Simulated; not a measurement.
# In2SbSe3: what a guessed cell relaxes into, part 3 of 4

Where does this trial cell of In2SbSe3 go when cell and atoms are let free?

DFT PBE, scalar-relativistic, plane waves, PAW.

## 5. Second relaxation, mesh chosen anew

input.yaml

```yaml
crystal:
  lattice:
    - [2.9669418267, 1.7129646606, 5.1846579558]
    - [-2.9669418267, 1.7129646606, 5.1846579558]
    - [0.0, -3.4259293264, 5.1846579541]
  atoms:
    - { symbol: In, position: [0.6229338929, 0.6229338929, 0.6229338929] }
    - { symbol: In, position: [0.3770661071, 0.3770661071, 0.3770661071] }
    - { symbol: Sb, position: [0.0, 0.0, 0.0] }
    - { symbol: Se, position: [0.0, 0.5, 0.0] }
    - { symbol: Se, position: [0.5, 0.0, 0.0] }
    - { symbol: Se, position: [0.0, 0.0, 0.5] }
basis:
  ecutwfc: 420
kpoints:
  mp_grid: { grid: [12, 12, 12] }
hamiltonian:
  xc: pbe
scf:
  occupations: { method: gaussian, width: 0.1 }
output:
  forces: true
  stress: true
  eigenvalues: true
  write_density: true
  write_potential: true
  elf: true
  volumetric_format: npy
relax:
  adjacent_minimum: "off"
  f_tol: 0.01
  max_steps: 80
  cell: { stress_tol: 0.05 }
```

Command:

```sh
> dft run input.yaml --threads 1 --pin off --max-ram 2560MiB --backend cpu --events-out ev --progress --plain --runs-dir out
```

Output:

```text
Warning: RAYON_NUM_THREADS=1 ignored (pool sized by the plan → 1); use --threads N
Engine: dft, x86_64-unknown-linux-gnu
Pseudopotentials: kind: paw
Pseudopotential: In, paw, valence charge 13, recommended cutoff 420 eV (normal), In.paw
Pseudopotential: Sb, paw, valence charge 15, recommended cutoff 420 eV (normal), Sb.paw
Pseudopotential: Se, paw, valence charge 16, recommended cutoff 420 eV (normal), Se.paw
Functional definition: PBE
  parameter kappa = 0.804
  parameter beta = 0.06672455060314922
  exchange = pbe_x(kappa = kappa, mu = beta*pi^2/3)
  correlation = pbe_c(beta = beta)
Crystal: 6 atoms, lattice volume = 158.099 Å³
Basis set: ecut = 420 eV, 3083 PW (Γ), exchange–correlation on 90×90×90 points (8 copies of the dense FFT grid, shifted against one another)
Bands: 54, of which v1, the nominal top of the filled ones, is band 45 counted from 1 (44 counted from 0)
Symmetry: 12 space group operations
Space group: R-3m (ITA 166), of the structure as read, at distance tolerance 5.4e-5 Å
k-points: 189 of 1728
Non-local potential: In, projectors of the file, l = 0: 2, l = 1: 2, l = 2: 2, l = 3: 2
Non-local potential: Sb, projectors of the file, l = 0: 2, l = 1: 2, l = 2: 2, l = 3: 2
Non-local potential: Se, projectors of the file, l = 0: 2, l = 1: 2, l = 2: 3, l = 3: 1
PAW form: soft (Blöchl's): semilocal exchange-correlation on the pseudo side does not see the compensation charge
PAW one-centre angular grid: In, 590 points (default); XC on 64 Gauss nodes
PAW one-centre angular grid: Sb, 590 points (default); XC on 64 Gauss nodes
PAW one-centre angular grid: Se, 590 points (default); XC on 64 Gauss nodes
Initial density: superposition of atomic densities (neutral atoms: chi_scale 0, normalization atom), corrected by the library's trained network
Initial wavefunctions: pseudopotential atomic-orbital guess
Functional: x = pbe(κ = 0.804, μ = 0.2195149727645171), c = pbe(β = 0.06672455060314922)
SCF iter   1: F=—  HF=-34086.597381 eV  |F-HF|=—  |Δ(HF+E_count)|=         —  Δρ=2.32e-3  dr2=2.15e-2  ethr=1.77e-3  ⟨swp⟩=8.4  Hψ=40297  notcnv=0
preconditioner: auto → Kerker (q_TF=auto, 2.479 Å⁻¹)  [metal: Δε(μ)=0.001 eV  Ē_g=11.812 eV  σ=0.100 eV  W_gap=0.01  n_scr=52 (ndim 8)  ℏωp=20.7 eV  f_vac=0.000  D(μ)=4.62/eV (n_scr^D=26)]
SCF iter   2: F=—  HF=-34086.591636 eV  |F-HF|=—  |Δ(HF+E_count)|=   5.75e-3  Δρ=1.40e-3  dr2=8.97e-3  ethr=2.42e-5  ⟨swp⟩=2.9  Hψ=17451  notcnv=0
SCF iter   3: F=—  HF=-34086.590035 eV  |F-HF|=—  |Δ(HF+E_count)|=   1.60e-3  Δρ=5.45e-4  dr2=1.15e-3  ethr=1.01e-5  ⟨swp⟩=2.0  Hψ=11300  notcnv=0
SCF iter   4: F=—  HF=-34086.589725 eV  |F-HF|=—  |Δ(HF+E_count)|=   3.10e-4  Δρ=2.34e-4  dr2=1.01e-4  ethr=1.30e-6  ⟨swp⟩=3.0  Hψ=18722  notcnv=0
SCF iter   5: F=—  HF=-34086.589714 eV  |F-HF|=—  |Δ(HF+E_count)|=   1.15e-5  Δρ=7.58e-5  dr2=2.49e-5  ethr=1.14e-7  ⟨swp⟩=2.0  Hψ=18096  notcnv=0
SCF iter   6: F=—  HF=-34086.589746 eV  |F-HF|=—  |Δ(HF+E_count)|=   3.25e-5  Δρ=4.26e-5  dr2=2.95e-6  ethr=2.80e-8  ⟨swp⟩=2.0  Hψ=18108  notcnv=0
SCF iter   7: F=—  HF=-34086.589745 eV  |F-HF|=—  |Δ(HF+E_count)|=   8.34e-7  Δρ=9.97e-6  dr2=1.82e-7  ethr=3.31e-9  ⟨swp⟩=2.0  Hψ=18086  notcnv=0
SCF iter   8: F=-34086.589745 eV  HF=-34086.589745 eV  |F-HF|=7.14e-9  |Δ(HF+E_count)|=   2.49e-8  Δρ=2.54e-6  dr2=2.28e-8  ethr=1.12e-10  ⟨swp⟩=12.8  Hψ=69208  notcnv=0
SCF 1 converged in 8 iterations: F = -34086.589745 eV  dr2 = 2.28e-8
relax step   1: F+E_penalty+E_count = -34086.58974544 eV  Δ(F+E_penalty+E_count) = +0.000e0 eV  max|allowed force component| = 3.029e-2 eV/Å  Δτ_max = 0.0000 Å  P = +0.208 GPa  Ω = 158.099 Å³  (8 SCF iters, dr2 threshold 1.00e-7 eV, accepted)
Crystal: 6 atoms, lattice volume = 158.883 Å³
Basis set: ecut = 420 eV, 3095 PW (Γ), exchange–correlation on 90×90×90 points (8 copies of the dense FFT grid, shifted against one another)
Initial density: handed on by an earlier stage of this run
Initial wavefunctions: those handed on with the density
iter 1 solved again at ethr=8.53e-6 eV; its pass at ethr=3.10e-3 eV (dr2=7.60e-3 eV) is discarded
SCF iter   1: F=—  HF=-34086.596466 eV  |F-HF|=—  |Δ(HF+E_count)|=         —  Δρ=1.11e-3  dr2=7.36e-3  ethr=8.53e-6  ⟨swp⟩=2.0  Hψ=49302  notcnv=0
preconditioner: auto → Kerker (q_TF=auto, 2.477 Å⁻¹)  [metal: Δε(μ)=0.003 eV  Ē_g=11.809 eV  σ=0.100 eV  W_gap=0.02  n_scr=52 (ndim 8)  ℏωp=20.6 eV  f_vac=0.000  D(μ)=4.33/eV (n_scr^D=26)]
SCF iter   2: F=—  HF=-34086.595414 eV  |F-HF|=—  |Δ(HF+E_count)|=   1.05e-3  Δρ=5.22e-4  dr2=1.90e-3  ethr=8.27e-6  ⟨swp⟩=1.0  Hψ=10206  notcnv=0
SCF iter   3: F=—  HF=-34086.595037 eV  |F-HF|=—  |Δ(HF+E_count)|=   3.77e-4  Δρ=1.81e-4  dr2=1.92e-4  ethr=2.14e-6  ⟨swp⟩=2.2  Hψ=18711  notcnv=0
SCF iter   4: F=—  HF=-34086.595032 eV  |F-HF|=—  |Δ(HF+E_count)|=   4.57e-6  Δρ=1.09e-4  dr2=3.84e-5  ethr=2.15e-7  ⟨swp⟩=2.0  Hψ=13655  notcnv=0
SCF iter   5: F=—  HF=-34086.595025 eV  |F-HF|=—  |Δ(HF+E_count)|=   7.31e-6  Δρ=3.16e-5  dr2=2.01e-6  ethr=4.32e-8  ⟨swp⟩=2.0  Hψ=12349  notcnv=0
SCF iter   6: F=-34086.595025 eV  HF=-34086.595025 eV  |F-HF|=1.01e-8  |Δ(HF+E_count)|=   3.51e-7  Δρ=9.52e-6  dr2=2.08e-7  ethr=5.18e-10  ⟨swp⟩=11.0  Hψ=85299  notcnv=0
SCF 2 converged in 6 iterations: F = -34086.595025 eV  dr2 = 2.08e-7
  Residual-converged pass: ⟨swp⟩=1.0  Hψ=10966  notcnv=0  max |occ|·‖R‖ = 7.1e-9 eV (tolerance 1.0e-8 eV)  dr2=2.08e-7  dr2_onsite=3.59e-8  max |Δocc| = 2.0e-10
relax step   2: F+E_penalty+E_count = -34086.59502544 eV  Δ(F+E_penalty+E_count) = -5.280e-3 eV  max|allowed force component| = 4.043e-2 eV/Å  Δτ_max = 0.0094 Å  P = +0.042 GPa  Ω = 158.883 Å³  energy of the carried Pulay correction = -1.217e-4 eV  (6 SCF iters, dr2 threshold 4.61e-7 eV, accepted)
Crystal: 6 atoms, lattice volume = 161.293 Å³
Basis set: ecut = 420 eV, 3161 PW (Γ), exchange–correlation on 90×90×90 points (8 copies of the dense FFT grid, shifted against one another)
iter 1 solved again at ethr=2.60e-4 eV; its pass at ethr=3.10e-3 eV (dr2=2.32e-1 eV) is discarded
SCF iter   1: F=—  HF=-34086.672394 eV  |F-HF|=—  |Δ(HF+E_count)|=         —  Δρ=7.13e-3  dr2=2.32e-1  ethr=2.60e-4  ⟨swp⟩=1.3  Hψ=59720  notcnv=0
preconditioner: auto → Kerker (q_TF=auto, 2.471 Å⁻¹)  [metal: Δε(μ)=0.004 eV  Ē_g=11.800 eV  σ=0.100 eV  W_gap=0.03  n_scr=50 (ndim 8)  ℏωp=20.5 eV  f_vac=0.000  D(μ)=3.62/eV (n_scr^D=14)]
SCF iter   2: F=—  HF=-34086.631994 eV  |F-HF|=—  |Δ(HF+E_count)|=   4.04e-2  Δρ=3.52e-3  dr2=7.18e-2  ethr=2.60e-4  ⟨swp⟩=2.0  Hψ=11152  notcnv=0
SCF iter   3: F=—  HF=-34086.615359 eV  |F-HF|=—  |Δ(HF+E_count)|=   1.66e-2  Δρ=1.03e-3  dr2=4.66e-3  ethr=8.07e-5  ⟨swp⟩=2.0  Hψ=19346  notcnv=0
SCF iter   4: F=—  HF=-34086.614538 eV  |F-HF|=—  |Δ(HF+E_count)|=   8.21e-4  Δρ=5.48e-4  dr2=1.62e-3  ethr=5.23e-6  ⟨swp⟩=2.0  Hψ=18606  notcnv=0
SCF iter   5: F=—  HF=-34086.613683 eV  |F-HF|=—  |Δ(HF+E_count)|=   8.55e-4  Δρ=3.05e-4  dr2=2.14e-4  ethr=1.82e-6  ⟨swp⟩=2.0  Hψ=18604  notcnv=0
SCF iter   6: F=—  HF=-34086.613735 eV  |F-HF|=—  |Δ(HF+E_count)|=   5.18e-5  Δρ=7.51e-5  dr2=9.92e-6  ethr=2.40e-7  ⟨swp⟩=2.0  Hψ=18486  notcnv=0
SCF iter   7: F=—  HF=-34086.613741 eV  |F-HF|=—  |Δ(HF+E_count)|=   6.40e-6  Δρ=2.54e-5  dr2=1.01e-6  ethr=1.11e-8  ⟨swp⟩=2.0  Hψ=14838  notcnv=0
SCF iter   8: F=-34086.613742 eV  HF=-34086.613742 eV  |F-HF|=2.62e-10  |Δ(HF+E_count)|=   6.32e-7  Δρ=7.59e-6  dr2=1.09e-7  ethr=5.57e-10  ⟨swp⟩=13.0  Hψ=98602  notcnv=0
SCF 3 converged in 8 iterations: F = -34086.613742 eV  dr2 = 1.09e-7
  Residual-converged pass: ⟨swp⟩=1.0  Hψ=10962  notcnv=0  max |occ|·‖R‖ = 7.1e-9 eV (tolerance 1.0e-8 eV)  dr2=1.09e-7  dr2_onsite=3.94e-8  max |Δocc| = 1.8e-10
relax step   3: F+E_penalty+E_count = -34086.61374178 eV  Δ(F+E_penalty+E_count) = -1.872e-2 eV  max|allowed force component| = 1.906e-2 eV/Å  Δτ_max = 0.1015 Å  P = -0.137 GPa  Ω = 161.293 Å³  energy of the carried Pulay correction = -4.894e-4 eV  (8 SCF iters, dr2 threshold 4.96e-7 eV, accepted)
[... 12 lines left out ...]
relax step   4: F+E_penalty+E_count = -34086.61755257 eV  Δ(F+E_penalty+E_count) = -3.811e-3 eV  max|allowed force component| = 2.029e-2 eV/Å  Δτ_max = 0.0286 Å  P = +0.314 GPa  Ω = 158.947 Å³  energy of the carried Pulay correction = -1.316e-4 eV  (7 SCF iters, dr2 threshold 1.56e-7 eV, accepted)
[... 12 lines left out ...]
relax step   5: F+E_penalty+E_count = -34086.60954410 eV  Δ(F+E_penalty+E_count) = +8.008e-3 eV  max|allowed force component| = 4.580e-2 eV/Å  Δτ_max = 0.0252 Å  P = -0.602 GPa  Ω = 162.044 Å³  energy of the carried Pulay correction = -6.022e-4 eV  (7 SCF iters, dr2 threshold 3.91e-7 eV, rejected (line search))
[... 16 lines left out ...]
relax step   6: F+E_penalty+E_count = -34086.61932861 eV  Δ(F+E_penalty+E_count) = -1.776e-3 eV  max|allowed force component| = 5.492e-3 eV/Å  Δτ_max = 0.0275 Å  P = +0.058 GPa  Ω = 159.828 Å³  energy of the carried Pulay correction = -2.670e-4 eV  (11 SCF iters, accepted)
[... 11 lines left out ...]
relax step   7: F+E_penalty+E_count = -34086.61938000 eV  Δ(F+E_penalty+E_count) = -5.139e-5 eV  max|allowed force component| = 7.528e-4 eV/Å  Δτ_max = 0.0050 Å  P = -0.002 GPa  Ω = 160.106 Å³  energy of the carried Pulay correction = -3.095e-4 eV  (7 SCF iters, dr2 threshold 1.19e-8 eV, accepted)
Initial wavefunctions: pseudopotential atomic-orbital guess (no wavefunctions were taken with the density)
iter 1 solved again at ethr=1.68e-7 eV; its pass at ethr=3.10e-3 eV (dr2=1.49e-4 eV) is discarded
SCF iter   1: F=—  HF=-34086.616351 eV  |F-HF|=—  |Δ(HF+E_count)|=         —  Δρ=5.04e-4  dr2=9.11e-6  ethr=1.68e-7  ⟨swp⟩=3.0  Hψ=67423  notcnv=0
preconditioner: auto → Kerker (q_TF=auto, 2.474 Å⁻¹)  [metal: Δε(μ)=0.012 eV  Ē_g=11.794 eV  σ=0.100 eV  W_gap=0.07  n_scr=50 (ndim 8)  ℏωp=20.5 eV  f_vac=0.000  D(μ)=2.76/eV (n_scr^D=14)]
SCF iter   2: F=—  HF=-34086.618746 eV  |F-HF|=—  |Δ(HF+E_count)|=   2.39e-3  Δρ=2.56e-4  dr2=2.32e-6  ethr=1.02e-8  ⟨swp⟩=2.0  Hψ=11507  notcnv=0
SCF iter   3: F=—  HF=-34086.619611 eV  |F-HF|=—  |Δ(HF+E_count)|=   8.65e-4  Δρ=3.24e-6  dr2=5.61e-9  ethr=2.61e-9  ⟨swp⟩=2.0  Hψ=12467  notcnv=0
SCF iter   4: F=—  HF=-34086.619611 eV  |F-HF|=—  |Δ(HF+E_count)|=   8.78e-8  Δρ=6.18e-7  dr2=9.42e-10  ethr=6.30e-12  ⟨swp⟩=2.0  Hψ=18651  notcnv=0
SCF iter   5: F=—  HF=-34086.619611 eV  |F-HF|=—  |Δ(HF+E_count)|=  7.28e-12  Δρ=2.72e-7  dr2=2.77e-10  ethr=1.06e-12  ⟨swp⟩=2.0  Hψ=18600  notcnv=0
SCF iter   6: F=—  HF=-34086.619611 eV  |F-HF|=—  |Δ(HF+E_count)|=  1.46e-11  Δρ=1.15e-7  dr2=6.23e-11  ethr=1.00e-12  ⟨swp⟩=1.0  Hψ=10207  notcnv=0
SCF iter   7: F=-34086.619611 eV  HF=-34086.619611 eV  |F-HF|=0.00e0  |Δ(HF+E_count)|=  1.46e-11  Δρ=3.16e-8  dr2=1.92e-12  ethr=1.00e-12  ⟨swp⟩=6.0  Hψ=42527  notcnv=0
SCF 8 converged in 7 iterations: F = -34086.619611 eV  dr2 = 1.92e-12
relax step   8: F+E_penalty+E_count = -34086.61961118 eV  Δ(F+E_penalty+E_count) = -2.312e-4 eV  max|allowed force component| = 7.628e-4 eV/Å  Δτ_max = 0.0000 Å  P = -0.005 GPa  Ω = 160.106 Å³  stress off target by 1.01e-2 GPa  SCF on the basis re-selected at this cell (its energy is not comparable with the rows above)  (7 SCF iters)
basis re-selected at this cell: Δ(F+E_penalty+E_count) = -2.312e-4 eV, ΔP = -0.003 GPa vs the last step (what re-selecting the basis moved, of the pressure what is left beyond the Pulay correction that the steps carried, after the strain that the cell walked since its last selection, with what the two solves' SCF thresholds leave and, on support functions, any second-order correction that the steps lacked; it is no measure of the basis error at this ecutwfc). This SCF's stress stands 1.01e-2 GPa from its target on what of the cell is left free (relax.cell.stress_tol is 5.00e-2 GPa) and its largest allowed force component is 7.63e-4 eV/Å (relax.f_tol is 1.00e-2 eV/Å): within both
SCF converged after 7 iterations
Free energy (F): -34086.619611 eV
Harris-Foulkes:  -34086.619611 eV  (|F-HF|=0.00e0)
Internal energy: -34086.605820 eV  (E = F + TS)
E sigma→0 (E₀):  -34086.612716 eV
Entropy (-TS):   -0.013791 eV (-2.298 meV/atom)
Fermi energy:    9.175961 eV
--- Per-component energies (eV) ---
  E_band       = -1373.461952
  E_kinetic    = 1034.336624
  E_local      = -11094.234413  (includes V_loc(G=0)·N_el)
  E_nonlocal   = -691.067199
  E_hartree    = 5196.844526
  E_xc         = -881.066389
  E_vxc        = -587.321359  (∫ρ·V_xc dr)
  E_paw        = -18608.988909  (= ΣΔE_a)
  E_vpaw       = -428.862915  (= ΣTr[D̂ρ^β])
  E_aug_tail   = -0.001726  (compensation charges beyond the density's cutoff)
  E_ewald      = -9042.428334
  E_smearing   = -0.013791  (= −TS)
  E_closure    = 0.000000  (closes the sum)
  Σ components = -34086.619611   (vs F -34086.619611, Δ=0.00e0)
--- Forces (eV/Å), atoms counted from 1 ---
  atom   1  In     0.00000000     0.00000000    -0.00076283
  atom   2  In    -0.00000000    -0.00000000     0.00076283
  atom   3  Sb     0.00000000    -0.00000000     0.00000000
  atom   4  Se     0.00000000     0.00000000     0.00000000
  atom   5  Se     0.00000000     0.00000000    -0.00000000
  atom   6  Se     0.00000000     0.00000000    -0.00000000
  max |Σ_I F_I| component: 1.85e-17 eV/Å
--- Stress (GPa, compression-positive) ---
       -0.010071       0.000000       0.000000
        0.000000      -0.010071      -0.000000
        0.000000      -0.000000       0.005041
  P = ⅓ Tr σ = -0.0050 GPa (-0.050 kbar)
--- Band table (eV; the first three rows and the last of 189) ---
  k-point 0: bands = ["-39.0164", "-39.0093", "-39.0093", "-38.9918", "-38.9879", "-38.9879", "-38.9766", "-38.9766", "-38.9679", "-38.8972", "-38.8972", "-38.8971", "-38.8954", "-38.8954", "-38.8954", "-20.2014", "-20.1755", "-20.1755", "-20.1126", "-20.1126", "-5.4566", "-5.4232", "-5.4232", "-5.4225", "-5.4225", "-5.3678", "-5.3678", "-5.3669", "-5.3597", "-5.3597", "-5.3518", "-2.9287", "-2.9287", "0.5839", "2.5594", "4.0977", "4.4680", "4.4680", "4.5876", "6.0454", "6.0454", "6.7043", "9.1444", "9.3372", "9.3372", "9.8108", "10.5113", "10.5113", "10.9844", "10.9844", "13.1044", "15.3356", "15.4056", "15.4056"]
  k-point 1: bands = ["-39.0163", "-39.0094", "-39.0093", "-38.9918", "-38.9879", "-38.9878", "-38.9767", "-38.9765", "-38.9681", "-38.8972", "-38.8972", "-38.8970", "-38.8954", "-38.8954", "-38.8954", "-20.2014", "-20.1755", "-20.1755", "-20.1126", "-20.1126", "-5.4571", "-5.4271", "-5.4259", "-5.4216", "-5.4182", "-5.3786", "-5.3683", "-5.3610", "-5.3594", "-5.3520", "-5.3264", "-2.9854", "-2.9316", "0.5578", "2.6599", "3.7884", "4.5137", "4.6212", "4.8601", "6.0057", "6.0213", "6.5820", "9.2612", "9.4450", "9.5552", "9.6980", "10.3073", "10.4667", "10.8727", "11.0140", "12.9870", "15.0038", "15.2541", "15.2594"]
  k-point 2: bands = ["-39.0160", "-39.0097", "-39.0093", "-38.9916", "-38.9881", "-38.9878", "-38.9767", "-38.9762", "-38.9685", "-38.8972", "-38.8971", "-38.8970", "-38.8955", "-38.8955", "-38.8954", "-20.2014", "-20.1755", "-20.1755", "-20.1126", "-20.1126", "-5.4584", "-5.4318", "-5.4299", "-5.4183", "-5.4143", "-5.3808", "-5.3696", "-5.3630", "-5.3589", "-5.3491", "-5.2448", "-3.1433", "-2.9395", "0.4961", "2.9135", "3.4543", "4.6396", "4.7201", "5.4051", "5.9209", "5.9924", "6.3562", "9.3328", "9.4980", "9.7213", "9.7286", "10.1573", "10.4143", "10.6344", "11.1168", "12.8193", "14.2080", "14.9858", "15.0338"]
  k-point 188: bands = ["-39.0164", "-39.0093", "-39.0093", "-38.9918", "-38.9879", "-38.9879", "-38.9766", "-38.9766", "-38.9679", "-38.8972", "-38.8972", "-38.8971", "-38.8954", "-38.8954", "-38.8954", "-20.2014", "-20.1754", "-20.1754", "-20.1126", "-20.1126", "-5.4922", "-5.4359", "-5.4359", "-5.4155", "-5.4155", "-5.3765", "-5.3765", "-5.3473", "-5.3473", "-5.3468", "-5.0960", "-2.9761", "-2.9761", "-0.9964", "3.0078", "4.6842", "4.6842", "5.0013", "5.6601", "7.0590", "7.0590", "7.6594", "7.6594", "8.3712", "8.5703", "9.8614", "10.5625", "10.5625", "10.7067", "11.6216", "11.6216", "13.8624", "13.8865", "13.8865"]
--- Relaxed structure (7 steps of the walk, 6 accepted, 1 SCFs on fresh bases) ---
  F+E_penalty+E_count = -34086.61961118 eV   max|allowed force component| = 7.628e-4 eV/Å   (the final SCF, on the basis selected at the relaxed cell)
  cell:  # Å, volume = 160.1063 Å³
    - [3.0410575399015998, 1.7557553876212761, 4.9976793869396285]
    - [-3.0410575399015998, 1.7557553876212761, 4.9976793869396285]
    - [-1.913583205869661e-32, -3.5115107802287118, 4.99767938518792]
  atoms:
    - { symbol: In, position: [0.6155547241580966, 0.6155547241580966, 0.6155547241580966] }
    - { symbol: In, position: [0.38444527584190324, 0.38444527584190324, 0.3844452758419033] }
    - { symbol: Sb, position: [2.095894382707551e-28, 2.095894514561994e-28, -4.191790026595706e-28] }
    - { symbol: Se, position: [-2.7755575615628914e-17, 0.5, -2.7755575615628914e-17] }
    - { symbol: Se, position: [0.5, -2.7755575615628914e-17, -2.7755575615628914e-17] }
    - { symbol: Se, position: [-2.7755575615628914e-17, -2.7755575615628914e-17, 0.5] }
```

It took 3.9 min on 1 thread of AMD EPYC 9R45 (Zen 5), shared host; peak memory 1.3 GiB.

Relaxation path:

```csv
step,energy from step 1 (eV/cell),largest force component (eV/Å),pressure (GPa),volume (Å³)
1,0.0000,0.0303,0.21,158.10
2,-0.0053,0.0404,0.04,158.88
3,-0.0240,0.0191,-0.14,161.29
4,-0.0278,0.0203,0.31,158.95
5,-0.0198,0.0458,-0.60,162.04
6,-0.0296,0.0055,0.06,159.83
7,-0.0296,0.0008,0.00,160.11
8,-0.0299,0.0008,-0.01,160.11
```

Step 1 is the start. Step 8 repeats the geometry before it on a plane-wave basis chosen anew for that cell, so its energy need not be comparable with the rows above. Step 5 was tried and not accepted.

Lengths and angles in the start's conventional setting:

|  | before | after | change |
| --- | --- | --- | --- |
| a (Å) | 5.934 | 6.082 | +2.5 % |
| b (Å) | 5.934 | 6.082 | +2.5 % |
| c (Å) | 15.554 | 14.993 | -3.6 % |
| volume (Å³/atom) | 26.35 | 26.68 | +1.3 % |
| shortest distance (Å) | 2.967 | 3.041 | +2.5 % |
| space group (0.01 Å) | R-3m | R-3m | same |

Forces and stress were held to the start's 12 operations: a distortion of lower symmetry was not tested.

Axes a, b and c in the maps are those of this run's conventional cell (a, b, c = 6.082, 6.082, 14.993 Å).

Density in a lattice plane of the grid's cell (edges 6.08 and 14.99 Å, at 0.000 of the third edge), which holds In and Sb and Se.

Ten even steps from ' ' (0.05 e/Å³) to '@' (41.44 e/Å³):
```
                    
                    
                    
                    
                    
                    
..                  
::                  
                    
          @@        
                    
::                  
..                  
                    
                    
                    
                    
                    
                    
++                  
```
Columns run along the first of these edges and rows up along the second, over one cell in 10 and 20 even steps from the bottom left corner. Atoms in the plane (fractional): In at (1.00, 0.62), In at (1.00, 0.38), Sb at (0.00, 0.00), Se at (0.50, 0.50).

ELF in the same plane.

Ten even steps from '0' (0.00) to '9' (0.80):
```
3441111144
2256212652
1499727994
1499616994
0133111331
3211121112
1331222133
0231343132
3315999513
2118919811
3315999513
0231343132
1331222133
3211121112
0133111331
1499616994
1499727994
2256212652
3441111144
0162111261
```
Columns run along the first of these edges and rows up along the second, over one cell in 10 and 20 even steps from the bottom left corner. Atoms in the plane (fractional): In at (1.00, 0.62), In at (1.00, 0.38), Sb at (0.00, 0.00), Se at (0.50, 0.50).

Both are smooth fields of the valence electrons: close to the nuclei they are not physical.

Maxima of ELF outside the ion cores: 0.82 beside Se, off the lines to its neighbours, 0.8 Å from Se; 0.53 beside Sb, off the lines to its neighbours, 1.3 Å from Sb.

[end of part 3 of 4]
